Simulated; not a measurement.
# Cu3O2: shifting one sublattice, part 2 of 2

The task, for Cu3O2: relax the cell and map the energy as every O atom is pushed off its site.

DFT PBEsol, scalar-relativistic, plane waves, PAW. Earlier steps stand in the parts before.

### Step 4. The undisturbed cell

input.yaml reads:

```yaml
crystal:
  lattice:
    - [-1.9846860491, 1.9846860491, 3.63045149]
    - [1.9846860491, -1.9846860491, 3.63045149]
    - [1.9846860491, 1.9846860491, -3.63045149]
  atoms:
    - { symbol: Cu, position: [0.25, 0.75, 0.5] }
    - { symbol: Cu, position: [0.75, 0.25, 0.5] }
    - { symbol: Cu, position: [0.0, 0.0, 0.0] }
    - { symbol: O, position: [0.0, 0.5, 0.5] }
    - { symbol: O, position: [0.5, 0.0, 0.5] }
basis:
  ecutwfc: 420
kpoints:
  mp_grid: { grid: [16, 16, 16] }
hamiltonian:
  xc: pbesol
scf:
  occupations: { method: gaussian, width: 0.15 }
output:
  forces: true
  stress: true
  eigenvalues: true
```

Started as:

```sh
$ dft run input.yaml --threads 1 --pin off --max-ram 2560MiB --backend cpu --events-out ev --progress --plain --runs-dir out
```

Standard output:

```text
Warning: RAYON_NUM_THREADS=1 ignored (pool sized by the plan → 1); use --threads N
Engine: dft, x86_64-unknown-linux-gnu
Pseudopotentials: kind: paw
Pseudopotential: Cu, paw, valence charge 19, recommended cutoff 420 eV (normal), Cu.paw
Pseudopotential: O, paw, valence charge 6, recommended cutoff 420 eV (normal), O.paw
Functional definition: PBEsol
  exchange = pbesol_x
  correlation = pbesol_c
Crystal: 5 atoms, lattice volume = 57.201 Å³
Basis set: ecut = 420 eV, 1113 PW (Γ), exchange–correlation on 64×64×64 points (8 copies of the dense FFT grid, shifted against one another)
Bands: 42, of which v1, the nominal top of the filled ones, is band 35 counted from 1 (34 counted from 0)
Symmetry: 16 space group operations
Space group: I4/mmm (ITA 139), of the structure as read, at distance tolerance 3.9e-5 Å
k-points: 349 of 4096
Non-local potential: Cu, projectors of the file, l = 0: 3, l = 1: 2, l = 2: 3, l = 3: 1
Non-local potential: O, projectors of the file, l = 0: 2, l = 1: 2, l = 2: 1
PAW form: soft (Blöchl's): semilocal exchange-correlation on the pseudo side does not see the compensation charge
PAW frozen core: Cu, regenerated for the run's functional, and the local potential with it (the file was generated under x = pbe(κ = 0.804, μ = 0.2195149727645171), c = pbe(β = 0.06672455060314922))
PAW frozen core: O, regenerated for the run's functional, and the local potential with it (the file was generated under x = pbe(κ = 0.804, μ = 0.2195149727645171), c = pbe(β = 0.06672455060314922))
PAW one-centre angular grid: Cu, 590 points (default); XC on 64 Gauss nodes
PAW one-centre angular grid: O, 110 points (default); XC on 64 Gauss nodes
Initial density: superposition of atomic densities (neutral atoms: chi_scale 0, normalization atom), corrected by the library's trained network
Initial wavefunctions: pseudopotential atomic-orbital guess
Functional: x = pbesol(κ = 0.804, μ = 0.12345679012345678), c = pbesol(β = 0.046)
SCF iter   1: F=—  HF=-20884.566483 eV  |F-HF|=—  |Δ(HF+E_count)|=         —  Δρ=2.01e-2  dr2=1.40e-1  ethr=1.77e-3  ⟨swp⟩=5.4  Hψ=54847  notcnv=0  defer=59
preconditioner: auto → LDOS  [metal: Δε(μ)=0.006 eV  Ē_g=11.127 eV  σ=0.150 eV  W_gap=0.02  n_scr=14 (ndim 8)  ℏωp=32.9 eV  f_vac=0.081  D(μ)=1.90/eV (n_scr^D=14)  β→1.0]
SCF iter   2: F=—  HF=-20884.714810 eV  |F-HF|=—  |Δ(HF+E_count)|=   1.48e-1  Δρ=4.36e-2  dr2=6.17e-1  ethr=2.03e-4  ⟨swp⟩=2.0  Hψ=31311  notcnv=0  defer=797  recentre
SCF iter   3: F=—  HF=-20884.533327 eV  |F-HF|=—  |Δ(HF+E_count)|=   1.81e-1  Δρ=5.40e-3  dr2=1.00e-2  ethr=2.03e-4  ⟨swp⟩=2.0  Hψ=27623  notcnv=0  defer=797
SCF iter   4: F=—  HF=-20884.531129 eV  |F-HF|=—  |Δ(HF+E_count)|=   2.20e-3  Δρ=5.59e-4  dr2=7.22e-5  ethr=1.45e-5  ⟨swp⟩=2.1  Hψ=22285  notcnv=0  defer=436
SCF iter   5: F=—  HF=-20884.531139 eV  |F-HF|=—  |Δ(HF+E_count)|=   9.74e-6  Δρ=4.45e-4  dr2=8.01e-5  ethr=1.05e-7  ⟨swp⟩=2.0  Hψ=25814  notcnv=0  defer=436
SCF iter   6: F=—  HF=-20884.531133 eV  |F-HF|=—  |Δ(HF+E_count)|=   6.21e-6  Δρ=1.23e-4  dr2=6.45e-6  ethr=1.05e-7  ⟨swp⟩=1.1  Hψ=13898  notcnv=0  defer=436
SCF iter   7: F=—  HF=-20884.531132 eV  |F-HF|=—  |Δ(HF+E_count)|=   5.69e-7  Δρ=2.56e-5  dr2=2.48e-7  ethr=9.35e-9  ⟨swp⟩=1.6  Hψ=16060  notcnv=0  defer=436
SCF iter   8: F=-20884.531132 eV  HF=-20884.531132 eV  |F-HF|=1.31e-9  |Δ(HF+E_count)|=   6.20e-9  Δρ=2.38e-6  dr2=2.02e-9  ethr=1.45e-10  ⟨swp⟩=8.2  Hψ=56805  notcnv=0
SCF 1 converged in 8 iterations: F = -20884.531132 eV  dr2 = 2.02e-9
SCF converged after 8 iterations
Free energy (F): -20884.531132 eV
Harris-Foulkes:  -20884.531132 eV  (|F-HF|=1.31e-9)
Internal energy: -20884.510273 eV  (E = F + TS)
E sigma→0 (E₀):  -20884.520703 eV
Entropy (-TS):   -0.020859 eV (-4.172 meV/atom)
Fermi energy:    11.321101 eV
--- Per-component energies (eV) ---
  E_band       = -1349.552097
  E_kinetic    = 1243.052536
  E_local      = -14986.762709  (includes V_loc(G=0)·N_el)
  E_nonlocal   = 1279.335362
  E_hartree    = 6532.118351
  E_xc         = -408.437721
  E_vxc        = -527.484244  (∫ρ·V_xc dr)
  E_paw        = -5185.459980  (= ΣΔE_a)
  E_vpaw       = -1421.936275  (= ΣTr[D̂ρ^β])
  E_aug_tail   = 0.005604  (compensation charges beyond the density's cutoff)
  E_ewald      = -9359.050898
  E_core_change = 0.689182  (= ΣΔE_core)
  E_smearing   = -0.020859  (= −TS)
  E_closure    = -0.000000  (closes the sum)
  Σ components = -20884.531132   (vs F -20884.531132, Δ=0.00e0)
--- Forces (eV/Å), atoms counted from 1 ---
  atom   1  Cu     0.00000000    -0.00000000     0.00000000
  atom   2  Cu    -0.00000000     0.00000000     0.00000000
  atom   3  Cu    -0.00000000     0.00000000    -0.00000000
  atom   4  O      0.00000000     0.00000000     0.00000000
  atom   5  O      0.00000000     0.00000000     0.00000000
  max |Σ_I F_I| component: 1.73e-18 eV/Å
--- Stress (GPa, compression-positive) ---
        0.042506       0.000000      -0.000000
        0.000000       0.042506       0.000000
        0.000000       0.000000      -0.045215
  P = ⅓ Tr σ = 0.0133 GPa (0.133 kbar)
--- Band table (eV; the first three rows and the last of 349) ---
  k-point 0: bands = ["-101.0324", "-100.7012", "-100.6991", "-58.5789", "-58.5789", "-58.5375", "-58.4441", "-58.4428", "-58.1415", "-58.1415", "-58.1249", "-58.1249", "-8.1919", "-6.7908", "4.3563", "5.3386", "5.3386", "5.9522", "6.2755", "7.9852", "8.1116", "8.1116", "8.2179", "8.8049", "8.8049", "8.9146", "8.9687", "9.0684", "9.3167", "9.3167", "9.6081", "9.7929", "10.4358", "10.4358", "11.7332", "11.8258", "16.4245", "16.4245", "18.3701", "18.6267", "22.2199", "22.4449"]
  k-point 1: bands = ["-101.0324", "-100.7012", "-100.6991", "-58.5790", "-58.5789", "-58.5374", "-58.4441", "-58.4429", "-58.1415", "-58.1408", "-58.1256", "-58.1249", "-8.1682", "-6.8027", "4.3312", "5.2663", "5.3521", "5.9540", "6.3116", "7.9021", "8.1168", "8.1278", "8.2410", "8.5779", "8.5820", "8.9609", "9.1520", "9.2769", "9.3011", "9.3089", "9.6840", "9.7649", "10.4506", "10.4634", "11.6669", "11.8896", "15.9858", "16.5861", "18.4813", "19.0874", "22.3317", "22.5181"]
  k-point 2: bands = ["-101.0324", "-100.7011", "-100.6992", "-58.5793", "-58.5789", "-58.5370", "-58.4439", "-58.4431", "-58.1416", "-58.1389", "-58.1276", "-58.1248", "-8.0999", "-6.8363", "4.2601", "5.0684", "5.3810", "5.9600", "6.3877", "7.6336", "8.1267", "8.1730", "8.3083", "8.3394", "8.4500", "8.9914", "9.2529", "9.2898", "9.3482", "9.3644", "9.6906", "9.9910", "10.4922", "10.5641", "11.5150", "12.0625", "15.1581", "17.0064", "18.7962", "19.9304", "22.5441", "22.7159"]
  k-point 348: bands = ["-101.0324", "-100.7013", "-100.6990", "-58.5791", "-58.5791", "-58.5337", "-58.4470", "-58.4437", "-58.1411", "-58.1411", "-58.1251", "-58.1251", "-7.7597", "-7.1892", "3.1359", "5.8690", "5.8690", "7.0580", "7.1246", "7.5790", "7.6764", "7.6764", "7.7639", "7.7639", "8.3443", "8.6158", "8.9381", "9.2079", "9.4510", "9.4510", "9.4991", "9.7909", "10.0026", "10.9515", "10.9515", "14.7280", "16.0591", "17.6188", "17.6188", "18.5821", "21.1991", "25.2312"]
```

It took 77 s on 1 thread of Intel Xeon at 2.50GHz (Skylake/Cascade Lake), shared host; peak memory 0.81 GiB.

The reference gives a free energy of -20884.5311 eV, pressure 0.01 GPa, largest force 0.000 eV/Å and gap on the mesh none (metal).

### Step 5. The scan: shifting one sublattice

Every O atom is moved by x along the Cartesian unit vector (0.707, -0.707, 0.000); the cell and all other atoms stay fixed. Forces below are components along that vector, summed over the moved atoms.

### Step 6. At x = -0.200 Å

Edit input.yaml of step 4 so:

```diff
@@ -9,4 +9,4 @@
     - { symbol: Cu, position: [0.0, 0.0, 0.0] }
-    - { symbol: O, position: [0.0, 0.5, 0.5] }
-    - { symbol: O, position: [0.5, 0.0, 0.5] }
+    - { symbol: O, position: [0.0356281429, 0.4643718571, 0.5] }
+    - { symbol: O, position: [0.5356281429, -0.0356281429, 0.5] }
 basis:
```

Started as:

```sh
$ dft run input.yaml --threads 1 --pin off --max-ram 2560MiB --backend cpu --events-out ev --progress --plain --runs-dir out
```

Standard output (excerpt; [...] marks lines left out):

```text
Warning: RAYON_NUM_THREADS=1 ignored (pool sized by the plan → 1); use --threads N
[...]
[... 4 set-up lines as earlier in the session ...]
[...]
Crystal: 5 atoms, lattice volume = 57.201 Å³
[...]
  atom   2  Cu    -0.09613507     0.09613507    -0.00000000
  atom   3  Cu    -1.34216379     1.34216379     0.00000000
  atom   4  O      1.39904057    -0.13538909     0.00000000
  atom   5  O      0.13538909    -1.39904057     0.00000000
[...]
--- Stress (GPa, compression-positive) ---
        3.205747       0.698874       0.000000
        0.698874       3.205747       0.000000
        0.000000       0.000000      -1.253658
  P = ⅓ Tr σ = 1.7193 GPa (17.193 kbar)
--- Band table (eV; the first three rows and the last of 621) ---
[...]
```

It took 3.7 min on 1 thread of Intel Xeon at 2.50GHz (Skylake/Cascade Lake), shared host; peak memory 1.2 GiB.

### Step 7. x = 0.150 Å

Edit input.yaml of step 6 so:

```diff
@@ -9,4 +9,4 @@
     - { symbol: Cu, position: [0.0, 0.0, 0.0] }
-    - { symbol: O, position: [0.0356281429, 0.4643718571, 0.5] }
-    - { symbol: O, position: [0.5356281429, -0.0356281429, 0.5] }
+    - { symbol: O, position: [-0.0267211072, 0.5267211072, 0.5] }
+    - { symbol: O, position: [0.4732788928, 0.0267211072, 0.5] }
 basis:
```

Started as:

```sh
$ dft run input.yaml --threads 1 --pin off --max-ram 2560MiB --backend cpu --events-out ev --progress --plain --runs-dir out
```

Standard output (excerpt; [...] marks lines left out):

```text
Warning: RAYON_NUM_THREADS=1 ignored (pool sized by the plan → 1); use --threads N
[...]
[... 4 set-up lines as earlier in the session ...]
[...]
Crystal: 5 atoms, lattice volume = 57.201 Å³
[...]
  atom   2  Cu     0.06728804    -0.06728804     0.00000000
  atom   3  Cu     0.98696195    -0.98696195     0.00000000
  atom   4  O     -1.01121401     0.11032041     0.00000000
  atom   5  O     -0.11032041     1.01121401     0.00000000
[...]
--- Stress (GPa, compression-positive) ---
        1.829058       0.354807       0.000000
        0.354807       1.829058      -0.000000
        0.000000       0.000000      -0.744644
  P = ⅓ Tr σ = 0.9712 GPa (9.712 kbar)
--- Band table (eV; the first three rows and the last of 621) ---
[...]
```

It took 3.7 min on 1 thread of Intel Xeon at 2.50GHz (Skylake/Cascade Lake), shared host; peak memory 1.2 GiB.

### Step 8. x = -0.100 Å

Edit input.yaml of step 7 so:

```diff
@@ -9,4 +9,4 @@
     - { symbol: Cu, position: [0.0, 0.0, 0.0] }
-    - { symbol: O, position: [-0.0267211072, 0.5267211072, 0.5] }
-    - { symbol: O, position: [0.4732788928, 0.0267211072, 0.5] }
+    - { symbol: O, position: [0.0178140714, 0.4821859286, 0.5] }
+    - { symbol: O, position: [0.5178140714, -0.0178140714, 0.5] }
 basis:
```

Started as:

```sh
$ dft run input.yaml --threads 1 --pin off --max-ram 2560MiB --backend cpu --events-out ev --progress --plain --runs-dir out
```

Standard output (excerpt; [...] marks lines left out):

```text
Warning: RAYON_NUM_THREADS=1 ignored (pool sized by the plan → 1); use --threads N
[...]
[... 4 set-up lines as earlier in the session ...]
[...]
Crystal: 5 atoms, lattice volume = 57.201 Å³
[...]
  atom   2  Cu    -0.04239094     0.04239094     0.00000000
  atom   3  Cu    -0.64766412     0.64766412     0.00000000
  atom   4  O      0.65550919    -0.07693816    -0.00000000
  atom   5  O      0.07693816    -0.65550919     0.00000000
[...]
--- Stress (GPa, compression-positive) ---
        0.838725       0.145196      -0.000000
        0.145196       0.838725       0.000000
        0.000000       0.000000      -0.362581
  P = ⅓ Tr σ = 0.4383 GPa (4.383 kbar)
--- Band table (eV; the first three rows and the last of 621) ---
[...]
```

Run time: 3.6 min. Hardware: 1 thread of Intel Xeon at 2.50GHz (Skylake/Cascade Lake), shared host; peak memory 1.2 GiB.

### Step 9. Results of the scan

This closing sums up all parts; the change of volume counts from the start in part 1.

All points in order; energies are free energies above the reference cell:

| x (Å) | ΔE (meV/cell) | force on the moved atoms (eV/Å) | pressure (GPa) |
| --- | --- | --- | --- |
| -0.200 | 210.5 | 2.170 | 1.7 |
| -0.100 | 51.3 | 1.036 | 0.4 |
| 0.000 | 0.0 | 0.000 | 0.0 |
| 0.150 | 116.8 | -1.586 | 1.0 |

### Step 10. What came out

The summary covers parts 1 to 2. Changes of volume or cell count from the first structure of part 1.

```
                                                               quantity                                                                      value
                                            relaxed cell (conventional)  a = 3.969 Å, b = 3.969 Å, c = 7.261 Å, α = 90.00°, β = 90.00°, γ = 90.00°
                                                   space group (0.01 Å)                                                           I4/mmm (No. 139)
                                                                 volume                                                              11.44 Å³/atom
formation energy (elements from runs with the same settings, not shown)                                                              -0.33 eV/atom
       force constant along x, from the points at -0.100, 0 and 0.150 Å                                 10.44 eV/Å² for the 2 moved atoms together
```

The cell shrank by 4.9 % in volume on relaxing. Near the site the force constant is 10.44 eV/Å² for the 2 atoms together, 5.22 on average. The step of 0.15 Å is wide, so anharmonic terms mix in. No sampled point lies below the undisturbed cell. A spin-polarised run here lost its starting moments, which speaks against magnetism, though one start doesn't rule it out.
